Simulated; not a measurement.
**AlClH₆OSi₂: a spread of methods and bases**

How do the results and run time of AlClH₆OSi₂ respond when the settings are drawn wide?

Method: the settings change from run to run; program: unnamed code, Gaussian basis.

**1. The relaxed structure**

An earlier PBE0-D4 in a triple-zeta def2 set relaxation fixed the geometry.

11 atoms, charge 0, spin multiplicity 1.

Atoms are counted from 1 here; the program's logs count them from 0.

Bond lengths: O1–Si2 1.647 Å, O1–H6 0.960 Å, Si2–Si3 2.344 Å, Si2–H7 1.492 Å, Si2–H8 1.484 Å, Si3–Al4 2.400 Å, Si3–Cl5 2.227 Å, Si3–H9 1.489 Å, Al4–Cl5 2.440 Å, Al4–H10 1.578 Å, Al4–H11 1.589 Å. Angles: Si2–O1–H6 118.1°, O1–Si2–Si3 107.8°, O1–Si2–H7 112.2°, O1–Si2–H8 107.0°, Si3–Si2–H7 107.7°, Si3–Si2–H8 113.6°, H7–Si2–H8 108.7°, Si2–Si3–Al4 118.4°, Si2–Si3–Cl5 102.5°, Si2–Si3–H9 114.7°, Al4–Si3–Cl5 63.5°, Al4–Si3–H9 126.9°, Cl5–Si3–H9 103.7°, Si3–Al4–Cl5 54.8°, Si3–Al4–H10 122.3°, Si3–Al4–H11 112.3°, Cl5–Al4–H10 108.8°, Cl5–Al4–H11 105.3° and more.

**2. HF/aug-cc-pVTZ**

Set apart from the defaults: atoms shaken by 0.08 Å, density fitting with cc-pVTZ-jkfit, relativity set to none.

in.yaml reads:

```yaml
crystal:
  periodic: [false, false, false]
  atoms:
    - {symbol: O, position_ang: [-2.060331, 1.374416, -0.266595]}
    - {symbol: Si, position_ang: [-1.048281, 0.189691, -1.327642]}
    - {symbol: Si, position_ang: [0.515516, -0.688834, -0.525126]}
    - {symbol: Al, position_ang: [1.162944, -0.405840, 1.879628]}
    - {symbol: Cl, position_ang: [1.875555, 1.053067, 0.168242]}
    - {symbol: H, position_ang: [-1.780509, 1.070137, 0.690377]}
    - {symbol: H, position_ang: [-2.095061, -0.659074, -1.892635]}
    - {symbol: H, position_ang: [-0.864113, 1.167329, -2.588220]}
    - {symbol: H, position_ang: [1.626933, -1.643016, -1.383716]}
    - {symbol: H, position_ang: [2.426788, -1.265636, 2.544993]}
    - {symbol: H, position_ang: [-0.189771, 0.089293, 2.542381]}
basis:
  gaussian: {orbitals: aug-cc-pVTZ, fitting: {mean_field: cc-pVTZ-jkfit}}
hamiltonian: {xc: {name: HF}, pseudopotentials: {relativity: none}}
```

Started as:

```console
$ dft run in.yaml --threads 4 --pin off --events-out ev --progress --plain --max-ram 10444MiB
```

The program printed:

```text
Functional definition: HF
  name "HF"
  cite "Fock, Z. Phys. 61, 126 (1930) doi:10.1007/BF01340294"
  parent pbe
  exchange = exact_x
  correlation = 0
743 factors; integrals over basis functions are off by at most 7.4e-1 eV
mean field evaluation 1: about -36940.1091 eV, gradient 3.9e1 eV
mean field evaluation 2: about -36942.3836 eV, gradient 3.2e1 eV
mean field evaluation 4: about -36944.2286 eV, gradient 8.0e-1 eV
mean field evaluation 8: about -36923.0983 eV, gradient 7.0e1 eV
mean field -36944.23356329 eV, -1357.6755417501 hartree, gradient 1.3e-5 eV, S^2 0.000000; 0 other end points of the search recorded, 0 dependent functions left out
reference -36944.23356329 eV, -1357.6755417501 hartree; 36, 36 occupied and 348, 348 virtual orbitals, 743 factors
Total energy: -36944.23356329 eV, -1357.6755417501 hartree
```

It took 4.3 s on 4 threads of AMD EPYC 7B13, shared host; peak memory 0.86 GiB.

**3. r2SCANh/aug-pcseg-2**

Options: D3(BJ) with three-body dispersion.

in.yaml reads:

```yaml
crystal:
  periodic: [false, false, false]
  atoms:
    - {symbol: O, position_ang: [-1.816065, 1.239824, -0.199533]}
    - {symbol: Si, position_ang: [-1.157374, 0.306583, -1.386704]}
    - {symbol: Si, position_ang: [0.727512, -0.763124, -0.493413]}
    - {symbol: Al, position_ang: [1.112488, -0.611382, 1.871109]}
    - {symbol: Cl, position_ang: [1.969648, 0.949567, 0.202976]}
    - {symbol: H, position_ang: [-1.707667, 0.956646, 0.710902]}
    - {symbol: H, position_ang: [-2.096831, -0.751509, -1.859176]}
    - {symbol: H, position_ang: [-0.844936, 1.206978, -2.523710]}
    - {symbol: H, position_ang: [1.593351, -1.439568, -1.498266]}
    - {symbol: H, position_ang: [2.332021, -1.324788, 2.574143]}
    - {symbol: H, position_ang: [-0.046845, 0.173675, 2.622373]}
basis:
  gaussian: {orbitals: aug-pcseg-2}
hamiltonian: {xc: {name: r2SCANh}, dispersion: d3bjatm}
```

The command is unchanged.

The program printed:

```text
Functional definition: r2SCANh
  name "r2SCANh"
  cite "Bursch, Neugebauer, Ehlert & Grimme, J. Chem. Phys. 156, 134105 (2022) doi:10.1063/5.0086040"
  cite "Furness, Kaplan, Ning, Perdew & Sun, J. Phys. Chem. Lett. 11, 8208 (2020) doi:10.1021/acs.jpclett.0c02405"
  cite "Furness, Kaplan, Ning, Perdew & Sun, J. Phys. Chem. Lett. 11, 9248 (2020) doi:10.1021/acs.jpclett.0c03077"
  parent r2scan
  parameter a = 0.1
  parameter k0 = 0.174
  parameter k1 = 0.065
  parameter a1 = 4.9479
  exchange = (1 - a)*r2scan_x(k0 = k0, k1 = k1, a1 = a1) + a*exact_x
  correlation = r2scan_c
1864 factors; their error is unknown
mean field evaluation 1: about -37014.4596 eV, gradient 5.5e1 eV
mean field evaluation 2: about -36999.7418 eV, gradient 1.0e2 eV
mean field evaluation 4: about -37019.7568 eV, gradient 5.4e0 eV
mean field evaluation 8: about -37019.8359 eV, gradient 1.2e-1 eV
mean field evaluation 16: about -37019.8844 eV, gradient 1.6e-4 eV
mean field -37019.88435814 eV, -1360.4556571827 hartree, gradient 5.5e-5 eV, S^2 0.000000; 0 other end points of the search recorded, 0 dependent functions left out
reference -37019.88438601 eV, -1360.4556582071 hartree; 36, 36 occupied and 348, 348 virtual orbitals, 1864 factors
Total energy: -37019.98606099 eV, -1360.4593946937 hartree
```

Wall time 12 s (4 threads of AMD EPYC 7B13, shared host); peak memory 1.3 GiB.

**4. CAM-B3LYP/STO-3G**

Options: multiplicity 3, D3(BJ) dispersion.

Edit in.yaml of step 3 so:

```diff
@@ -15,3 +15,4 @@
 basis:
-  gaussian: {orbitals: aug-pcseg-2}
-hamiltonian: {xc: {name: r2SCANh}, dispersion: d3bjatm}
+  gaussian: {orbitals: STO-3G}
+magnetization: {spin_polarized: true, initial_magnetization: 2}
+hamiltonian: {xc: {name: CAM-B3LYP}, dispersion: d3bj}
```

The command is unchanged.

The program printed:

```text
Functional definition: CAM-B3LYP
  name "CAM-B3LYP"
  cite "Yanai, Tew & Handy, Chem. Phys. Lett. 393, 51 (2004) doi:10.1016/j.cplett.2004.06.011"
  cite "Iikura, Tsuneda, Yanai & Hirao, J. Chem. Phys. 115, 3540 (2001) doi:10.1063/1.1383587"
  cite "Becke, Phys. Rev. A 38, 3098 (1988) doi:10.1103/PhysRevA.38.3098"
  cite "Lee, Yang & Parr, Phys. Rev. B 37, 785 (1988) doi:10.1103/PhysRevB.37.785"
  cite "Vosko, Wilk & Nusair, Can. J. Phys. 58, 1200 (1980) doi:10.1139/p80-159"
  parameter alpha = 0.19
  parameter beta = 0.46
  parameter omega = 0.33/bohr
  parameter ac = 0.81
  # Exact exchange under (alpha + beta erf(omega r))/r, Becke's under what is left of 1/r.
  exchange = (1 - alpha - beta)*b88_x + beta*b88_x_sr(omega) + alpha*exact_x + beta*exact_x_lr(omega)
  correlation = (1 - ac)*vwn5_c + ac*lyp_c
536 factors; integrals over basis functions are off by at most 7.6e-5 eV
250 factors; integrals over basis functions are off by at most 2.8e-6 eV
mean field evaluation 1: about -36581.2890 eV, gradient 2.1e1 eV
mean field evaluation 2: about -36581.9816 eV, gradient 2.2e1 eV
mean field evaluation 4: about -36585.0954 eV, gradient 7.7e-1 eV
mean field evaluation 8: about -36585.0935 eV, gradient 7.4e-2 eV
mean field evaluation 16: about -36585.0939 eV, gradient 2.3e-4 eV
mean field -36585.09390361 eV, -1344.4774026902 hartree, gradient 6.5e-5 eV, S^2 2.002665; 0 other end points of the search recorded, 0 dependent functions left out
reference -36585.09401043 eV, -1344.4774066161 hartree; 37, 35 occupied and 10, 12 virtual orbitals, 536 factors
Total energy: -36585.39961062 eV, -1344.4886372159 hartree
```

Wall time 1.1 s (4 threads of AMD EPYC 7B13, shared host); peak memory 0.53 GiB.

⟨S²⟩ 2.003.

**5. BHLYP/ANO-RCC-VTZP**

Set apart from the defaults: charge +1, multiplicity 2, density fitting with def2-universal-jkfit, a grid of angular degree 47, D3(BJ) with three-body dispersion.

Edit in.yaml of step 4 so:

```diff
@@ -15,4 +15,6 @@
 basis:
-  gaussian: {orbitals: STO-3G}
-magnetization: {spin_polarized: true, initial_magnetization: 2}
-hamiltonian: {xc: {name: CAM-B3LYP}, dispersion: d3bj}
+  gaussian: {orbitals: ANO-RCC-VTZP, fitting: {mean_field: def2-universal-jkfit}, final_grid: {core_spheres: 20, valence_spheres: 16, degree: 47}}
+total_charge: 1
+magnetization: {spin_polarized: true, initial_magnetization: 1}
+hamiltonian: {xc: {name: BHLYP}, dispersion: d3bjatm}
+output: {forces: true}
```

Same command.

The program printed:

```text
Functional definition: BHLYP
  name "BHLYP"
  cite "Becke, J. Chem. Phys. 98, 1372 (1993) doi:10.1063/1.464304"
  cite "Becke, Phys. Rev. A 38, 3098 (1988) doi:10.1103/PhysRevA.38.3098"
  cite "Lee, Yang & Parr, Phys. Rev. B 37, 785 (1988) doi:10.1103/PhysRevB.37.785"
  parameter a = 0.5
  exchange = (1 - a)*b88_x + a*exact_x
  correlation = lyp_c
697 factors; integrals over basis functions are off by at most 9.9e-1 eV
mean field evaluation 1: about -37091.0521 eV, gradient 4.8e1 eV
mean field evaluation 2: about -37061.8885 eV, gradient 8.8e1 eV
mean field evaluation 4: about -37099.2265 eV, gradient 3.8e0 eV
mean field evaluation 8: about -37099.3095 eV, gradient 1.5e-1 eV
mean field evaluation 16: about -37099.3108 eV, gradient 7.3e-4 eV
mean field -37099.31081103 eV, -1363.3745254894 hartree, gradient 5.9e-5 eV, S^2 0.760582; 0 other end points of the search recorded, 0 dependent functions left out
the calculation of the forces begins
reference -37099.31104245 eV, -1363.3745339940 hartree; 36, 35 occupied and 214, 215 virtual orbitals, 697 factors
Total energy: -37099.83288677 eV, -1363.3937114187 hartree
Relativity: scalar
Atom 0 at    -1.816065     1.239824    -0.199533 Å, force     0.936125    -0.880544     0.015611 eV/Å
Atom 1 at    -1.157374     0.306583    -1.386704 Å, force    -2.549703     0.947549    -0.003924 eV/Å
Atom 2 at     0.727512    -0.763124    -0.493413 Å, force     1.306764     0.700178    -2.261765 eV/Å
Atom 3 at     1.112488    -0.611382     1.871109 Å, force     0.636642     0.880654     2.679367 eV/Å
Atom 4 at     1.969648     0.949567     0.202976 Å, force    -0.582968    -1.166428    -0.028790 eV/Å
Atom 5 at    -1.707667     0.956646     0.710902 Å, force    -0.369025     0.339273    -0.350961 eV/Å
Atom 6 at    -2.096831    -0.751509    -1.859176 Å, force     0.526346     0.043844     0.259802 eV/Å
Atom 7 at    -0.844936     1.206978    -2.523710 Å, force     0.535468    -0.339850     0.336531 eV/Å
Atom 8 at     1.593351    -1.439568    -1.498266 Å, force    -0.128218    -0.065535     0.516129 eV/Å
Atom 9 at     2.332021    -1.324788     2.574143 Å, force    -0.317843    -0.119238    -0.557545 eV/Å
Atom 10 at    -0.046845     0.173675     2.622373 Å, force     0.006410    -0.339904    -0.604455 eV/Å
Dipole moment:     0.141677    -0.761831     0.011082 e Å
```

Run time: 16 s. Hardware: 4 threads of AMD EPYC 7B13, shared host; peak memory 0.83 GiB.

Largest force 2.891 eV/Å, ⟨S²⟩ 0.761.

**6. CAM-B3LYP/ANO-RCC-VTZP**

Set apart from the defaults: a grid of angular degree 23, D3(BJ) dispersion, high accuracy, the search for lower states set to off.

Edit in.yaml of step 5 so:

```diff
@@ -15,6 +15,5 @@
 basis:
-  gaussian: {orbitals: ANO-RCC-VTZP, fitting: {mean_field: def2-universal-jkfit}, final_grid: {core_spheres: 20, valence_spheres: 16, degree: 47}}
-total_charge: 1
-magnetization: {spin_polarized: true, initial_magnetization: 1}
-hamiltonian: {xc: {name: BHLYP}, dispersion: d3bjatm}
-output: {forces: true}
+  gaussian: {orbitals: ANO-RCC-VTZP, final_grid: {core_spheres: 8, valence_spheres: 7, degree: 23}}
+hamiltonian: {xc: {name: CAM-B3LYP}, dispersion: d3bj}
+accuracy: high
+scf: {lower_state_search: off}
```

Same command.

The program printed:

```text
Functional definition: CAM-B3LYP
  name "CAM-B3LYP"
  cite "Yanai, Tew & Handy, Chem. Phys. Lett. 393, 51 (2004) doi:10.1016/j.cplett.2004.06.011"
  cite "Iikura, Tsuneda, Yanai & Hirao, J. Chem. Phys. 115, 3540 (2001) doi:10.1063/1.1383587"
  cite "Becke, Phys. Rev. A 38, 3098 (1988) doi:10.1103/PhysRevA.38.3098"
  cite "Lee, Yang & Parr, Phys. Rev. B 37, 785 (1988) doi:10.1103/PhysRevB.37.785"
  cite "Vosko, Wilk & Nusair, Can. J. Phys. 58, 1200 (1980) doi:10.1139/p80-159"
  parameter alpha = 0.19
  parameter beta = 0.46
  parameter omega = 0.33/bohr
  parameter ac = 0.81
  # Exact exchange under (alpha + beta erf(omega r))/r, Becke's under what is left of 1/r.
  exchange = (1 - alpha - beta)*b88_x + beta*b88_x_sr(omega) + alpha*exact_x + beta*exact_x_lr(omega)
  correlation = (1 - ac)*vwn5_c + ac*lyp_c
these checks for a lower state are left out or cut short: stability, starts, cluster_reference, orbital_swaps, neighbouring_geometries, increment
4686 factors; integrals over basis functions are off by at most 3.7e-9 eV
945 factors; integrals over basis functions are off by at most 1.7e-9 eV
mean field evaluation 1: about -37104.8843 eV, gradient 5.2e1 eV
mean field evaluation 2: about -37099.8819 eV, gradient 7.6e1 eV
mean field evaluation 4: about -37109.4478 eV, gradient 1.1e0 eV
mean field evaluation 8: about -37109.5934 eV, gradient 1.4e-1 eV
mean field evaluation 16: about -37109.5934 eV, gradient 6.1e-5 eV
mean field -37109.59342541 eV, -1363.7524045980 hartree, gradient 4.7e-8 eV, S^2 0.000000; 0 other end points of the search recorded, 0 dependent functions left out
reference -37109.59344990 eV, -1363.7524054978 hartree; 36, 36 occupied and 214, 214 virtual orbitals, 4686 factors
Total energy: -37109.89905008 eV, -1363.7636360976 hartree
Relativity: scalar
Checks for a lower state left out: stability, starts, cluster_reference, orbital_swaps, neighbouring_geometries, increment
```

It took 76 s on 4 threads of AMD EPYC 7B13, shared host; peak memory 2.5 GiB.

(Part 1 of 2 ends here.)
